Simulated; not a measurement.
CdHgSe2:

```xyz
4
Lattice="2.1813 1.2594 7.1166 -2.1813 1.2594 7.1166 0.0000 -2.5187 7.1166" Properties=species:S:1:pos:R:3 pbc="T T T"
Hg    0.0000    0.0000    0.0030
Cd    0.0000    0.0000   10.6679
Se    0.0000    0.0000   13.3308
Se    0.0000    0.0000    2.6857
```

The cell comes from a database or a generator and needn't be the stable form of this composition.

Base run:

| Property | Result |
| --- | --- |
| Program | unnamed code |
| Functional | LDA |
| Potentials or basis | all-electron LAPW, scalar-relativistic |
| Cutoff | 246 eV |
| Density cutoff | 982 eV |
| Basis error allowed | 0.002 eV/atom |
| k mesh | 7 × 7 × 7 |
| Occupations | fermi-dirac, width 0.05 eV |
| Spin | no spin polarisation |

Its results: pressure -3.2 GPa; largest force 0.009 eV/Å.

**Question.** The run is repeated on the same cell with these changes: functional from LDA to PBEsol. What comes out?

**Answer.** Pressure -1.4 GPa; largest force 0.014 eV/Å.

PBEsol binds less tightly than LDA, so the same cell stands under more pressure.

Not every run made on this cell is shown here.

Wall-clock times with 4 atoms in the input: LDA band structure, 59 s; PBEsol band structure, 64 s. They ran on 2 threads of AMD EPYC 7R13 (Zen 3). The times give a sense of scale, and aren't a controlled comparison. The hosts were shared, so the times are rough. The program was a development build.
